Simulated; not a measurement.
# Ir: a line through a two-coordinate scan, part 2 of 2

How does the energy of Ir (P6_3/mmc, No. 194; 2 atoms in the cell) vary with total spin moment of the cell, held fixed, at volume per atom = 16.65 Å³?

DFT PBEsol, scalar-relativistic, plane waves, PAW. Earlier steps stand in the parts before.

## 7. Point (16.65 Å³, 1.0 μB)

This is Ir in the hcp structure; at room conditions it is fcc.

File input.yaml:

```yaml
crystal:
  lattice:
    - [2.8730332727, 0.0, 0.0]
    - [-1.4365166364, 2.4881198, 0.0]
    - [0.0, 0.0, 4.6580720957]
  atoms:
    - { symbol: Ir, position: [0.6666666667, 0.3333333333, 0.75], spin: 0.5 }
    - { symbol: Ir, position: [0.3333333333, 0.6666666667, 0.25], spin: 0.5 }
basis:
  ecutwfc: 420
kpoints:
  mp_grid: { grid: [21, 21, 12] }
hamiltonian:
  xc: pbesol
  pseudopotentials: { kind: paw, paw: { folder: soft_1 } }
scf:
  occupations: { method: gaussian, width: 0.15 }
  lower_state_search: "off"
output:
  forces: true
  stress: true
  eigenvalues: true
  populations: true
magnetization:
  spin_polarized: true
  initial_magnetization: 1.0
  spin_locking: { lock_magnetization: hard }
```

The run is started by

```console
dft run input.yaml --threads 2 --pin off --max-ram 4096MiB --backend cpu --events-out ev --progress --plain --runs-dir out
```

What it wrote (excerpt; [...] marks lines left out):

```text
[...]
SCF converged after 7 iterations
Stability checked in part: among states of this total moment the steps that led to this state did not find it unstable. No probe was made; neither looks for a lower state of another moment (fixed_total_moment; see scf.lower_state_search)
Magnetization: 1.0000 μB (17.5000 up, 16.5000 down)
Absolute magnetization: 1.0078 μB (∫|ρ↑−ρ↓|, with the PAW one-centre terms)
Spin contamination: 0.0011 ħ² per cell (⟨S²⟩ above its minimum at these occupations)
Per-site moments (μB) at R_I (Å): [(0.4871058649978916, 1.1794794623059939), (0.4871058649978917, 1.1794794623059939)]
Free energy (F): -23599.888932 eV
[...]
E sigma→0 (E₀):  -23599.870540 eV
Entropy (-TS):   -0.036784 eV (-18.392 meV/atom)
Fermi energy:    20.805850 (↑ 20.960878, ↓ 20.650823) eV
[...]
--- Forces (eV/Å), atoms counted from 1 ---
  atom   1  Ir     0.00000000    -0.00000000     0.00000000
  atom   2  Ir    -0.00000000     0.00000000     0.00000000
[...]
--- Stress (GPa, compression-positive) ---
      -39.587000       0.000000       0.000000
        0.000000     -39.587000       0.000000
        0.000000       0.000000     -40.806954
  P = ⅓ Tr σ = -39.9937 GPa (-399.937 kbar)
--- Band table (eV; the first three rows and the last of 672) ---
  k-point 0 ↑: bands = ["-71.8705", "-71.8398", "-28.8650", "-28.4731", "-28.4731", "-28.4221", "-28.4069", "-28.4069", "11.1628", "14.1094", "17.6147", "17.7104", "17.7104", "18.2097", "18.2097", "18.8263", "18.8263", "20.3902", "20.8903", "20.8903", "26.3619", "34.6980"]
[...]
--- Löwdin populations: 2 sites ---
  site symbol       q [e]    m [muB]
     0     Ir     16.7954     0.5050
     1     Ir     16.7954     0.5050
  spilling = 0.012035 (of n_electrons = 34.000000)
```

It took 24 s on 2 threads of Arm Neoverse N1, shared host; peak memory 0.55 GiB.

## 8. The run at (16.65 Å³, 1.4 μB)

input.yaml, as its differences from that of step 7:

```diff
@@ -6,4 +6,4 @@
   atoms:
-    - { symbol: Ir, position: [0.6666666667, 0.3333333333, 0.75], spin: 0.5 }
-    - { symbol: Ir, position: [0.3333333333, 0.6666666667, 0.25], spin: 0.5 }
+    - { symbol: Ir, position: [0.6666666667, 0.3333333333, 0.75], spin: 0.7 }
+    - { symbol: Ir, position: [0.3333333333, 0.6666666667, 0.25], spin: 0.7 }
 basis:
@@ -25,3 +25,3 @@
   spin_polarized: true
-  initial_magnetization: 1.0
+  initial_magnetization: 1.4
   spin_locking: { lock_magnetization: hard }
```

The run is started by

```console
dft run input.yaml --threads 2 --pin off --max-ram 4096MiB --backend cpu --events-out ev --progress --plain --runs-dir out
```

What it wrote (excerpt; [...] marks lines left out):

```text
Warning: <dir> the record states the generating functional pbe (its physics header spells it `PBE`), which answers neither for hamiltonian.xc's functional nor for the pbesol family's — results may be inconsistent (PPs are generated against a specific XC)
Warning: output.stress: scf.convergence.dr2_threshold = 1e-7 eV (the SCF's general default) is looser than the 2e-10 eV advised for a printed stress (1e-10 eV for each atom of the cell: 2). What an SCF threshold leaves in a stress goes as its square root, and in the free energy as the [...]
Warning: RAYON_NUM_THREADS=2 ignored (pool sized by the plan → 2); use --threads N
[...]
[... 3 set-up lines as earlier in the session ...]
[...]
Crystal: 2 atoms, lattice volume = 33.298 Å³
Basis set: ecut = 420 eV, 663 PW (Γ), exchange–correlation on 40×40×64 points (8 copies of the dense FFT grid, shifted against one another)
Bands: 22, of which v1, the nominal top of the filled ones, is band 17 counted from 1 (16 counted from 0)
[... 1 set-up line as earlier in the session ...]
[...]
Magnetization: 1.4000 μB (17.7000 up, 16.3000 down)
Absolute magnetization: 1.4100 μB (∫|ρ↑−ρ↓|, with the PAW one-centre terms)
Spin contamination: 0.0021 ħ² per cell (⟨S²⟩ above its minimum at these occupations)
Per-site moments (μB) at R_I (Å): [(0.6809913817890971, 1.1794794623059939), (0.680991381789097, 1.1794794623059939)]
Free energy (F): -23599.813375 eV
[...]
E sigma→0 (E₀):  -23599.795377 eV
Entropy (-TS):   -0.035994 eV (-17.997 meV/atom)
Fermi energy:    20.769879 (↑ 20.995506, ↓ 20.544251) eV
[...]
--- Forces (eV/Å), atoms counted from 1 ---
  atom   1  Ir     0.00000000    -0.00000000     0.00000000
  atom   2  Ir    -0.00000000     0.00000000     0.00000000
[...]
--- Stress (GPa, compression-positive) ---
      -38.255355       0.000000       0.000000
        0.000000     -38.255355       0.000000
        0.000000       0.000000     -39.411155
  P = ⅓ Tr σ = -38.6406 GPa (-386.406 kbar)
--- Band table (eV; the first three rows and the last of 672) ---
[... band rows left out ...]
[...]
--- Löwdin populations: 2 sites ---
  site symbol       q [e]    m [muB]
     0     Ir     16.7958     0.7062
     1     Ir     16.7958     0.7062
  spilling = 0.012014 (of n_electrons = 34.000000)
```

It took 25 s on 2 threads of Arm Neoverse N1, shared host; peak memory 0.55 GiB.

## 9. Grid point (16.65 Å³, 1.6 μB)

input.yaml, as its differences from that of step 8:

```diff
@@ -6,4 +6,4 @@
   atoms:
-    - { symbol: Ir, position: [0.6666666667, 0.3333333333, 0.75], spin: 0.7 }
-    - { symbol: Ir, position: [0.3333333333, 0.6666666667, 0.25], spin: 0.7 }
+    - { symbol: Ir, position: [0.6666666667, 0.3333333333, 0.75], spin: 0.8 }
+    - { symbol: Ir, position: [0.3333333333, 0.6666666667, 0.25], spin: 0.8 }
 basis:
@@ -25,3 +25,3 @@
   spin_polarized: true
-  initial_magnetization: 1.4
+  initial_magnetization: 1.6
   spin_locking: { lock_magnetization: hard }
```

The run is started by

```console
dft run input.yaml --threads 2 --pin off --max-ram 4096MiB --backend cpu --events-out ev --progress --plain --runs-dir out
```

What it wrote (excerpt; [...] marks lines left out):

```text
Warning: <dir> the record states the generating functional pbe (its physics header spells it `PBE`), which answers neither for hamiltonian.xc's functional nor for the pbesol family's — results may be inconsistent (PPs are generated against a specific XC)
Warning: output.stress: scf.convergence.dr2_threshold = 1e-7 eV (the SCF's general default) is looser than the 2e-10 eV advised for a printed stress (1e-10 eV for each atom of the cell: 2). What an SCF threshold leaves in a stress goes as its square root, and in the free energy as the [...]
Warning: RAYON_NUM_THREADS=2 ignored (pool sized by the plan → 2); use --threads N
[...]
[... 3 set-up lines as earlier in the session ...]
[...]
Crystal: 2 atoms, lattice volume = 33.298 Å³
Basis set: ecut = 420 eV, 663 PW (Γ), exchange–correlation on 40×40×64 points (8 copies of the dense FFT grid, shifted against one another)
Bands: 22, of which v1, the nominal top of the filled ones, is band 17 counted from 1 (16 counted from 0)
[... 1 set-up line as earlier in the session ...]
[...]
Magnetization: 1.6000 μB (17.8000 up, 16.2000 down)
Absolute magnetization: 1.6105 μB (∫|ρ↑−ρ↓|, with the PAW one-centre terms)
Spin contamination: 0.0026 ħ² per cell (⟨S²⟩ above its minimum at these occupations)
Per-site moments (μB) at R_I (Å): [(0.7773848634603849, 1.1794794623059939), (0.777384863460385, 1.1794794623059939)]
Free energy (F): -23599.764030 eV
[...]
E sigma→0 (E₀):  -23599.746113 eV
Entropy (-TS):   -0.035834 eV (-17.917 meV/atom)
Fermi energy:    20.744524 (↑ 21.012929, ↓ 20.476119) eV
[...]
--- Forces (eV/Å), atoms counted from 1 ---
  atom   1  Ir     0.00000000    -0.00000000     0.00000000
  atom   2  Ir     0.00000000     0.00000000     0.00000000
[...]
--- Stress (GPa, compression-positive) ---
      -37.443705       0.000000       0.000000
        0.000000     -37.443705       0.000000
        0.000000       0.000000     -38.406880
  P = ⅓ Tr σ = -37.7648 GPa (-377.648 kbar)
--- Band table (eV; the first three rows and the last of 672) ---
[... band rows left out ...]
[...]
--- Löwdin populations: 2 sites ---
  site symbol       q [e]    m [muB]
     0     Ir     16.7963     0.8063
     1     Ir     16.7963     0.8063
  spilling = 0.011984 (of n_electrons = 34.000000)
```

It took 25 s on 2 threads of Arm Neoverse N1, shared host; peak memory 0.55 GiB.

## 10. Results

What follows sums up all 2 parts.

```
total spin moment of the cell, held fixed (μB)  step  energy (meV/atom)  pressure (GPa)  absolute magnetic moment (μB per cell)
                                           0.0     3                  0          −41.41                                    0.00
                                           0.2     4                1.6          −41.35                                    0.20
                                           0.4     –                  6          −41.18                                    0.40
                                           0.6     5                 14          −40.89                                    0.60
                                           0.8     6                 25          −40.50                                    0.81
                                           1.0     7                 39          −39.99                                    1.01
                                           1.2     –                 56          −39.38                                    1.21
                                           1.4     8                 77          −38.64                                    1.41
                                           1.6     9                101          −37.77                                    1.61
```

Energies count from the lowest point of the line. Rows without a step come from runs not printed here or follow by symmetry.

The highest point computed, at 1.6 μB, lies 101 meV/atom above the lowest. This is one cut through a surface in two coordinates; the map's lowest point lies off it. The runs treat Ir without spin-orbit coupling.
